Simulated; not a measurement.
# ZrO2: interstitial N

Aim: put interstitial N into a supercell of ZrO2 (Pnma host), relax it, and see where its spin, its levels and any extra charge sit.

Method: DFT PBE, scalar-relativistic, plane waves, PAW.

## 1. The structure to begin with

Symmetry: Pnma, No. 62, orthorhombic system. The conventional cell has a = 7.666 Å, b = 3.448 Å, c = 5.426 Å, α = 90.00°, β = 90.00°, γ = 90.00°. Zr (site symmetry m) is surrounded by 7 O at 2.07 to 2.25 Å. O (site symmetry m) is surrounded by 4 Zr at 2.15 to 2.25 Å. O (site symmetry m) has 3 Zr at 2.07 to 2.12 Å in its first shell of neighbours.

Coordinates:

```
CELL_PARAMETERS angstrom
7.66609 0.00000 0.00000
0.00000 6.89558 0.00000
0.00000 0.00000 10.85168
ATOMIC_POSITIONS crystal
Zr 0.83043 0.12500 0.07198
Zr 0.83043 0.12500 0.57198
Zr 0.83043 0.62500 0.07198
Zr 0.83043 0.62500 0.57198
Zr 0.33043 0.12500 0.17802
Zr 0.33043 0.12500 0.67802
Zr 0.33043 0.62500 0.17802
Zr 0.33043 0.62500 0.67802
Zr 0.66957 0.37500 0.32198
Zr 0.66957 0.37500 0.82198
Zr 0.66957 0.87500 0.32198
Zr 0.66957 0.87500 0.82198
Zr 0.16957 0.37500 0.42802
Zr 0.16957 0.37500 0.92802
Zr 0.16957 0.87500 0.42802
Zr 0.16957 0.87500 0.92802
O 0.10998 0.12500 0.05422
O 0.10998 0.12500 0.55422
O 0.10998 0.62500 0.05422
O 0.10998 0.62500 0.55422
O 0.35664 0.37500 0.06548
O 0.35664 0.37500 0.56547
O 0.35664 0.87500 0.06548
O 0.35664 0.87500 0.56547
O 0.85664 0.37500 0.18452
O 0.85664 0.37500 0.68453
O 0.85664 0.87500 0.18452
O 0.85664 0.87500 0.68453
O 0.60998 0.12500 0.19578
O 0.60998 0.12500 0.69578
O 0.60998 0.62500 0.19578
O 0.60998 0.62500 0.69578
O 0.39002 0.37500 0.30422
O 0.39002 0.37500 0.80422
O 0.39002 0.87500 0.30422
O 0.39002 0.87500 0.80422
O 0.14336 0.12500 0.31548
O 0.14336 0.12500 0.81547
O 0.14336 0.62500 0.31548
O 0.14336 0.62500 0.81547
O 0.64336 0.12500 0.43452
O 0.64336 0.12500 0.93453
O 0.64336 0.62500 0.43452
O 0.64336 0.62500 0.93453
O 0.89002 0.37500 0.44578
O 0.89002 0.37500 0.94578
O 0.89002 0.87500 0.44578
O 0.89002 0.87500 0.94578
```

The runs take a perfect supercell of 48 atoms; the defect goes to fractional position (0.917, 0.083, 0.833).

## 2. The perfect supercell

The input, input.yaml:

```yaml
crystal:
  lattice:
    - [7.666092, 0.0, 0.0]
    - [0.0, 6.895578, 0.0]
    - [0.0, 0.0, 10.851681]
  atoms:
    - { symbol: Zr, position: [0.830432, 0.125, 0.071977] }
    - { symbol: Zr, position: [0.830432, 0.125, 0.571977] }
    - { symbol: Zr, position: [0.830432, 0.625, 0.071977] }
    - { symbol: Zr, position: [0.830432, 0.625, 0.571977] }
    - { symbol: Zr, position: [0.330432, 0.125, 0.178023] }
    - { symbol: Zr, position: [0.330432, 0.125, 0.678023] }
    - { symbol: Zr, position: [0.330432, 0.625, 0.178023] }
    - { symbol: Zr, position: [0.330432, 0.625, 0.678023] }
    - { symbol: Zr, position: [0.669568, 0.375, 0.321977] }
    - { symbol: Zr, position: [0.669568, 0.375, 0.821977] }
    - { symbol: Zr, position: [0.669568, 0.875, 0.321977] }
    - { symbol: Zr, position: [0.669568, 0.875, 0.821977] }
    - { symbol: Zr, position: [0.169568, 0.375, 0.428023] }
    - { symbol: Zr, position: [0.169568, 0.375, 0.928023] }
    - { symbol: Zr, position: [0.169568, 0.875, 0.428023] }
    - { symbol: Zr, position: [0.169568, 0.875, 0.928023] }
    - { symbol: O, position: [0.10998, 0.125, 0.054223] }
    - { symbol: O, position: [0.10998, 0.125, 0.554223] }
    - { symbol: O, position: [0.10998, 0.625, 0.054223] }
    - { symbol: O, position: [0.10998, 0.625, 0.554223] }
    - { symbol: O, position: [0.356636, 0.375, 0.065475] }
    - { symbol: O, position: [0.356636, 0.375, 0.565475] }
    - { symbol: O, position: [0.356636, 0.875, 0.065475] }
    - { symbol: O, position: [0.356636, 0.875, 0.565475] }
    - { symbol: O, position: [0.856636, 0.375, 0.184525] }
    - { symbol: O, position: [0.856636, 0.375, 0.684525] }
    - { symbol: O, position: [0.856636, 0.875, 0.184525] }
    - { symbol: O, position: [0.856636, 0.875, 0.684525] }
    - { symbol: O, position: [0.60998, 0.125, 0.195777] }
    - { symbol: O, position: [0.60998, 0.125, 0.695777] }
    - { symbol: O, position: [0.60998, 0.625, 0.195777] }
    - { symbol: O, position: [0.60998, 0.625, 0.695777] }
    - { symbol: O, position: [0.39002, 0.375, 0.304223] }
    - { symbol: O, position: [0.39002, 0.375, 0.804223] }
    - { symbol: O, position: [0.39002, 0.875, 0.304223] }
    - { symbol: O, position: [0.39002, 0.875, 0.804223] }
    - { symbol: O, position: [0.143364, 0.125, 0.315475] }
    - { symbol: O, position: [0.143364, 0.125, 0.815475] }
    - { symbol: O, position: [0.143364, 0.625, 0.315475] }
    - { symbol: O, position: [0.143364, 0.625, 0.815475] }
    - { symbol: O, position: [0.643364, 0.125, 0.434525] }
    - { symbol: O, position: [0.643364, 0.125, 0.934525] }
    - { symbol: O, position: [0.643364, 0.625, 0.434525] }
    - { symbol: O, position: [0.643364, 0.625, 0.934525] }
    - { symbol: O, position: [0.89002, 0.375, 0.445777] }
    - { symbol: O, position: [0.89002, 0.375, 0.945777] }
    - { symbol: O, position: [0.89002, 0.875, 0.445777] }
    - { symbol: O, position: [0.89002, 0.875, 0.945777] }
basis:
  ecutwfc: 420
  fft_grid_basis: typed
kpoints:
  mp_grid: { grid: [2, 2, 1] }
hamiltonian:
  xc: pbe
  pseudopotentials: { kind: paw }
scf:
  occupations: { method: gaussian, width: 0.05 }
output:
  forces: true
  stress: false
  eigenvalues: true
  bader: false
  write_density: true
  volumetric_format: npy
```

On the command line:

```bash
> dft run input.yaml --threads 4 --pin off --max-ram 10240MiB --backend cpu --events-out ev --progress --plain --runs-dir out
```

Output (excerpt; [...] marks lines left out):

```text
Warning: RAYON_NUM_THREADS=4 ignored (pool sized by the plan → 4); use --threads N
[...]
Pseudopotentials: kind: paw
Pseudopotential: Zr, paw, valence charge 12, recommended cutoff 420 eV (normal), Zr.paw
Pseudopotential: O, paw, valence charge 6, recommended cutoff 420 eV (normal), O.paw
Functional definition: PBE
[...]
Crystal: 48 atoms, lattice volume = 573.643 Å³
Basis set: ecut = 420 eV, 11187 PW (Γ), exchange–correlation on 108×96×150 points (8 copies of the dense FFT grid, shifted against one another)
Bands: 240, of which v1, the nominal top of the filled ones, is band 192 counted from 1 (191 counted from 0)
Symmetry: 32 space group operations
Space group: Pnma (ITA 62), of the structure as read, at distance tolerance 8.3e-5 Å
[...]
SCF iter   7: F=-85183.330975 eV  HF=-85183.330975 eV  |F-HF|=9.51e-8  |Δ(HF+E_count)|=   4.54e-7  Δρ=3.83e-6  dr2=5.39e-8  ethr=2.60e-11  ⟨swp⟩=9.2  Hψ=3415  notcnv=0
[...]
SCF converged after 7 iterations
Free energy (F): -85183.330975 eV
[...]
E sigma→0 (E₀):  -85183.330975 eV
Fermi energy:    12.061747 eV
[...]
--- Forces (eV/Å), atoms counted from 1 ---
  atom   1  Zr    -0.03801981     0.00000000    -0.02187765
  atom   2  Zr    -0.03801981    -0.00000000    -0.02187765
  atom   3  Zr    -0.03801981     0.00000000    -0.02187765
  atom   4  Zr    -0.03801981     0.00000000    -0.02187765
  atom   5  Zr    -0.03801981    -0.00000000     0.02187765
  atom   6  Zr    -0.03801981    -0.00000000     0.02187765
  atom   7  Zr    -0.03801981    -0.00000000     0.02187765
  atom   8  Zr    -0.03801981    -0.00000000     0.02187765
[...]
--- Band table (eV) ---
[...]
```

It took 8.8 s on 4 threads of Intel Xeon Platinum 8488C (Sapphire Rapids), shared host; peak memory 2.6 GiB.

## 3. Relaxing the defect cell

Atoms within 3.2 Å of the site are nudged at random by about 0.03 Å, and the nearest get small starting moments, so that symmetry and spin can break.

The input, input.yaml:

```yaml
crystal:
  lattice:
    - [7.666092, 0.0, 0.0]
    - [0.0, 6.895578, 0.0]
    - [0.0, 0.0, 10.851681]
  atoms:
    - { symbol: Zr, position: [0.8345863721, 0.1293554528, 0.0721097776] }
    - { symbol: Zr, position: [0.8293633615, 0.1293657068, 0.5718237601] }
    - { symbol: Zr, position: [0.830432, 0.625, 0.071977] }
    - { symbol: Zr, position: [0.830432, 0.625, 0.571977] }
    - { symbol: Zr, position: [0.330432, 0.125, 0.178023] }
    - { symbol: Zr, position: [0.330432, 0.125, 0.678023] }
    - { symbol: Zr, position: [0.330432, 0.625, 0.178023] }
    - { symbol: Zr, position: [0.330432, 0.625, 0.678023] }
    - { symbol: Zr, position: [0.669568, 0.375, 0.321977] }
    - { symbol: Zr, position: [0.6738461976, 0.3749545198, 0.8232617999] }
    - { symbol: Zr, position: [0.669568, 0.875, 0.321977] }
    - { symbol: Zr, position: [0.6738403922, 0.8755676769, 0.8224594194] }
    - { symbol: Zr, position: [0.169568, 0.375, 0.428023] }
    - { symbol: Zr, position: [0.1721048762, 0.3813566303, 0.9271272036] }
    - { symbol: Zr, position: [0.169568, 0.875, 0.428023] }
    - { symbol: Zr, position: [0.171661473, 0.8711276639, 0.9280430054] }
    - { symbol: O, position: [0.1073310531, 0.1292219196, 0.0536853294] }
    - { symbol: O, position: [0.10998, 0.125, 0.554223] }
    - { symbol: O, position: [0.10998, 0.625, 0.054223] }
    - { symbol: O, position: [0.10998, 0.625, 0.554223] }
    - { symbol: O, position: [0.356636, 0.375, 0.065475] }
    - { symbol: O, position: [0.356636, 0.375, 0.565475] }
    - { symbol: O, position: [0.356636, 0.875, 0.065475] }
    - { symbol: O, position: [0.356636, 0.875, 0.565475] }
    - { symbol: O, position: [0.856636, 0.375, 0.184525] }
    - { symbol: O, position: [0.8541561606, 0.3715519188, 0.6948885519] }
    - { symbol: O, position: [0.856636, 0.875, 0.184525] }
    - { symbol: O, position: [0.857519723, 0.8736777477, 0.6847236108], spin: 0.5 }
    - { symbol: O, position: [0.60998, 0.125, 0.195777] }
    - { symbol: O, position: [0.6149549358, 0.120172142, 0.6986697217] }
    - { symbol: O, position: [0.60998, 0.625, 0.195777] }
    - { symbol: O, position: [0.60998, 0.625, 0.695777] }
    - { symbol: O, position: [0.39002, 0.375, 0.304223] }
    - { symbol: O, position: [0.39002, 0.375, 0.804223] }
    - { symbol: O, position: [0.39002, 0.875, 0.304223] }
    - { symbol: O, position: [0.39002, 0.875, 0.804223] }
    - { symbol: O, position: [0.143364, 0.125, 0.315475] }
    - { symbol: O, position: [0.1486363794, 0.1224628001, 0.812652835], spin: 0.5 }
    - { symbol: O, position: [0.143364, 0.625, 0.315475] }
    - { symbol: O, position: [0.143364, 0.625, 0.815475] }
    - { symbol: O, position: [0.643364, 0.125, 0.434525] }
    - { symbol: O, position: [0.6473678033, 0.1213661748, 0.9317148463] }
    - { symbol: O, position: [0.643364, 0.625, 0.434525] }
    - { symbol: O, position: [0.643364, 0.625, 0.934525] }
    - { symbol: O, position: [0.89002, 0.375, 0.445777] }
    - { symbol: O, position: [0.8851686759, 0.3840459033, 0.948526828] }
    - { symbol: O, position: [0.89002, 0.875, 0.445777] }
    - { symbol: O, position: [0.8998854381, 0.8766165389, 0.9473803671], spin: 0.5 }
    - { symbol: "N", position: [0.9198802729, 0.0824572632, 0.8341421725], spin: 0.5 }
magnetization:
  spin_polarized: true
basis:
  ecutwfc: 420
  fft_grid_basis: typed
kpoints:
  mp_grid: { grid: [2, 2, 1] }
hamiltonian:
  xc: pbe
  pseudopotentials: { kind: paw }
scf:
  occupations: { method: gaussian, width: 0.05 }
output:
  forces: true
  stress: false
  eigenvalues: false
  bader: false
  write_density: false
  volumetric_format: npy
  populations: true
relax:
  adjacent_minimum: "off"
  max_steps: 30
  f_tol: 0.05
```

On the command line:

```bash
> dft run input.yaml --threads 4 --pin off --max-ram 10240MiB --backend cpu --events-out ev --progress --plain --runs-dir out
```

Output:

```text
settings of this run that can trade accuracy for cost: output.eigenvalues: false. Do not mix this run's numbers with those of runs without the same settings; the input reference describes each key
Warning: RAYON_NUM_THREADS=4 ignored (pool sized by the plan → 4); use --threads N
Engine: dft, x86_64-unknown-linux-gnu
[... 3 set-up lines as earlier in the session ...]
Pseudopotential: N, paw, valence charge 5, recommended cutoff 420 eV (normal), N.paw
[... 1 set-up line as earlier in the session ...]
  parameter kappa = 0.804
  parameter beta = 0.06672455060314922
  exchange = pbe_x(kappa = kappa, mu = beta*pi^2/3)
  correlation = pbe_c(beta = beta)
Crystal: 49 atoms, lattice volume = 573.643 Å³
Basis set: ecut = 420 eV, 11187 PW (Γ), exchange–correlation on 108×96×150 points (8 copies of the dense FFT grid, shifted against one another)
Bands: 245, of which v1, the nominal top of the filled ones, is band 195 counted from 1 (194 counted from 0)
Symmetry: 1 space group operations
Space group: P1 (ITA 1), of the structure as read, at distance tolerance 8.3e-5 Å
Magnetic group: BNS 1.1 (UNI 1), of the structure as read, at distance tolerance 8.3e-5 Å
k-points: 4
Non-local potential: Zr, projectors of the file, l = 0: 3, l = 1: 2, l = 2: 2, l = 3: 2
Non-local potential: O, projectors of the file, l = 0: 2, l = 1: 2, l = 2: 1
Non-local potential: N, projectors of the file, l = 0: 2, l = 1: 2, l = 2: 1
PAW form: soft (Blöchl's): semilocal exchange-correlation on the pseudo side does not see the compensation charge
PAW one-centre angular grid: Zr, 590 points (default); XC on 64 Gauss nodes
PAW one-centre angular grid: O, 110 points (default); XC on 64 Gauss nodes
PAW one-centre angular grid: N, 110 points (default); XC on 64 Gauss nodes
Initial density: superposition of atomic densities (chi_scale 0.1, normalization cell, long waves kept (reshape's long-wave potential 0.07 eV rms))
Starting moments: Σ|m| = 2 μB on 4 of 49 sites
Initial wavefunctions: pseudopotential atomic-orbital guess
Functional: x = pbe(κ = 0.804, μ = 0.2195149727645171), c = pbe(β = 0.06672455060314922)
SCF iter   1: F=—  HF=-85557.225319 eV  |F-HF|=—  |Δ(HF+E_count)|=         —  Δρ=3.30e-2 (↑3.30e-2 ↓3.03e-2)  dr2=2.50e1  dr2_m=3.94e-1  M=1.000 μB ∫|m|=1.309 μB  β_m=0.30  ethr=3.10e-3  ⟨swp⟩=5.2  Hψ=7336  notcnv=0  defer=42
Mixer restart at iter 1: flushing history
preconditioner: auto → Resta (q_TF=auto, 2.557 Å⁻¹)  ε∞=5.9  [insulator: Δε(μ)=0.202 eV  Ē_g=11.337 eV  σ=0.050 eV  W_gap=1.00  n_scr=166 (ndim 8)  ℏωp=25.0 eV  f_vac=0.000  D(μ)=0.10/eV (n_scr^D=0)  ε∞_Penn≈5.9]
spin=Collinear: Resta preconditioning applied to the charge; magnetization (m = ρ↑ − ρ↓) channel mixes plain (no charge-response kernel on spin).
SCF iter   2: F=—  HF=-85554.957050 eV  |F-HF|=—  |Δ(HF+E_count)|=    2.27e0  Δρ=2.22e-2 (↑2.22e-2 ↓2.22e-2)  dr2=1.08e1  dr2_m=2.74e-1  M=1.000 μB ∫|m|=1.256 μB  β_m=0.54  ethr=3.10e-3  ⟨swp⟩=2.2  Hψ=2585  notcnv=0  defer=337
SCF iter   3: F=—  HF=-85558.399892 eV  |F-HF|=—  |Δ(HF+E_count)|=    3.44e0  Δρ=8.81e-3 (↑8.42e-3 ↓8.81e-3)  dr2=1.91e0  dr2_m=4.80e-2  M=1.000 μB ∫|m|=1.148 μB  β_m=0.67  ethr=2.79e-3  ⟨swp⟩=2.0  Hψ=2959  notcnv=0  defer=341
SCF iter   4: F=—  HF=-85558.761173 eV  |F-HF|=—  |Δ(HF+E_count)|=   3.61e-1  Δρ=3.88e-3 (↑3.88e-3 ↓3.71e-3)  dr2=2.46e-1  dr2_m=3.05e-3  M=1.000 μB ∫|m|=1.135 μB  β_m=0.71  ethr=4.91e-4  ⟨swp⟩=2.5  Hψ=3214  notcnv=0  defer=346
SCF iter   5: F=—  HF=-85558.886332 eV  |F-HF|=—  |Δ(HF+E_count)|=         —  Δρ=1.76e-3 (↑1.72e-3 ↓1.76e-3)  dr2=6.22e-2  dr2_m=3.17e-3  M=1.000 μB ∫|m|=1.157 μB  β_m=0.71  ethr=6.32e-5  ⟨swp⟩=2.0  Hψ=3201  notcnv=0  defer=354
SCF iter   6: F=—  HF=-85558.908011 eV  |F-HF|=—  |Δ(HF+E_count)|=   2.17e-2  Δρ=1.05e-3 (↑9.75e-4 ↓1.05e-3)  dr2=9.56e-3  dr2_m=3.31e-3  M=1.000 μB ∫|m|=1.188 μB  β_m=0.86  ethr=1.60e-5  ⟨swp⟩=2.0  Hψ=2859  notcnv=0  defer=355
[... 112 lines left out ...]
    - { symbol: O, position: [0.11068835088211908, 0.6243653928630786, 0.5534978031789052] }
    - { symbol: O, position: [0.3631556323286612, 0.3762489462645317, 0.06859527118404687] }
    - { symbol: O, position: [0.35900655223636535, 0.37550473789758243, 0.5653414129569716] }
    - { symbol: O, position: [0.3631376286353453, 0.8725243287383807, 0.06855340892202254] }
    - { symbol: O, position: [0.3590249693332463, 0.8732089006740804, 0.5653469999674575] }
    - { symbol: O, position: [0.860461678282762, 0.36947471791079195, 0.1831002880547393] }
    - { symbol: O, position: [0.8527570768654833, 0.38416360588, 0.6773476071957338] }
    - { symbol: O, position: [0.8604722972458378, 0.8791456919991456, 0.1831042126831969] }
    - { symbol: O, position: [0.8527165991356863, 0.8644597392002238, 0.6774153329965116] }
    - { symbol: O, position: [0.611561554832828, 0.12433816219058245, 0.1965183158753479] }
    - { symbol: O, position: [0.6074285947841094, 0.124284343560642, 0.6927775029376104] }
    - { symbol: O, position: [0.6115317044387388, 0.6243478870194241, 0.19778611775063096] }
    - { symbol: O, position: [0.6024723342558157, 0.6243213391305698, 0.6975335103180675] }
    - { symbol: O, position: [0.39263224963139914, 0.3750761605142789, 0.3064622015320474] }
    - { symbol: O, position: [0.3813064284709504, 0.3548608337353422, 0.8066658387234518] }
    - { symbol: O, position: [0.39263654333697, 0.8736366325816046, 0.3064556143732565] }
    - { symbol: O, position: [0.3812403213053871, 0.8938613228718308, 0.80667141003342] }
    - { symbol: O, position: [0.14688262779237204, 0.12434459024829053, 0.3146227691528489] }
    - { symbol: O, position: [0.1026768256339589, 0.1246334250380296, 0.8117719992394431] }
    - { symbol: O, position: [0.14238073929993866, 0.6243544894939753, 0.31560901248206574] }
    - { symbol: O, position: [0.15114710330043057, 0.6244191519509191, 0.8178195183512091] }
    - { symbol: O, position: [0.643353452008778, 0.12434795263578971, 0.43657100787930686] }
    - { symbol: O, position: [0.6364199845006494, 0.12430532655757051, 0.9389542508648954] }
    - { symbol: O, position: [0.6433069241415025, 0.624356777614422, 0.43215118875544756] }
    - { symbol: O, position: [0.6299596841168026, 0.6242727976981959, 0.9333573558054045] }
    - { symbol: O, position: [0.8930873725880586, 0.3707789945806095, 0.4423600672695996] }
    - { symbol: O, position: [0.8913748375878662, 0.40554406382185504, 0.9492796575419138] }
    - { symbol: O, position: [0.8930740079034406, 0.8779542019631658, 0.442386029084626] }
    - { symbol: O, position: [0.8912833309844985, 0.8430580160233074, 0.9492789254386222] }
    - { symbol: N, position: [0.9240857101707115, 0.12436689977378823, 0.8438465614581482] }
--- Löwdin populations: 49 sites ---
  site symbol       q [e]    m [muB]
     0     Zr     10.6169    -0.0189
     1     Zr     10.5550    -0.0012
     2     Zr     10.5935     0.0233
     3     Zr     10.5823     0.0042
     4     Zr     10.5606    -0.0002
     5     Zr     10.5604     0.0052
     6     Zr     10.5693     0.0004
     7     Zr     10.5517     0.0005
     8     Zr     10.5654     0.0001
     9     Zr     10.5718     0.0165
    10     Zr     10.5654     0.0001
    11     Zr     10.5715     0.0165
    12     Zr     10.5586     0.0001
    13     Zr     10.5660     0.0011
    14     Zr     10.5587     0.0001
    15     Zr     10.5659     0.0010
    16      O      6.6772    -0.0001
    17      O      6.6880     0.0013
    18      O      6.6551    -0.0003
    19      O      6.6945     0.0000
    20      O      6.6349    -0.0000
    21      O      6.6423     0.0003
    22      O      6.6350    -0.0000
    23      O      6.6424     0.0003
    24      O      6.6619     0.0019
    25      O      6.6308     0.0104
    26      O      6.6619     0.0019
    27      O      6.6309     0.0105
    28      O      6.6834    -0.0005
    29      O      6.6658     0.0006
    30      O      6.6699     0.0010
    31      O      6.6875     0.0020
    32      O      6.6836     0.0001
    33      O      6.6968     0.0026
    34      O      6.6835     0.0001
    35      O      6.6969     0.0026
    36      O      6.6514    -0.0000
    37      O      6.4116     0.0684
    38      O      6.6435     0.0001
    39      O      6.6372     0.0000
    40      O      6.6506     0.0002
    41      O      6.6360    -0.0044
    42      O      6.6562     0.0001
    43      O      6.6727     0.0034
    44      O      6.6822     0.0006
    45      O      6.6376     0.0633
    46      O      6.6821     0.0006
    47      O      6.6376     0.0631
    48      N      5.2766     0.7164
  spilling = 0.004343 (of n_electrons = 389.000000)
settings of this run that can trade accuracy for cost: output.eigenvalues: false. Do not mix this run's numbers with those of runs without the same settings; the input reference describes each key
```

Run time: 3 min. Hardware: 4 threads of Intel Xeon Platinum 8488C (Sapphire Rapids), shared host; peak memory 3.1 GiB.

```
step  energy from step 1 (eV)  largest force component (eV/Å)
   1                    0.000                           2.585
   2                   -1.387                           2.037
   3                   -1.974                           1.434
   4                   -2.237                           1.415
   5                   -2.426                           0.354
   6                   -2.023                           1.779
   7                   -2.478                           0.123
   8                   -2.484                           0.114
   9                   -2.486                           0.046
```

[end of part 1 of 3]
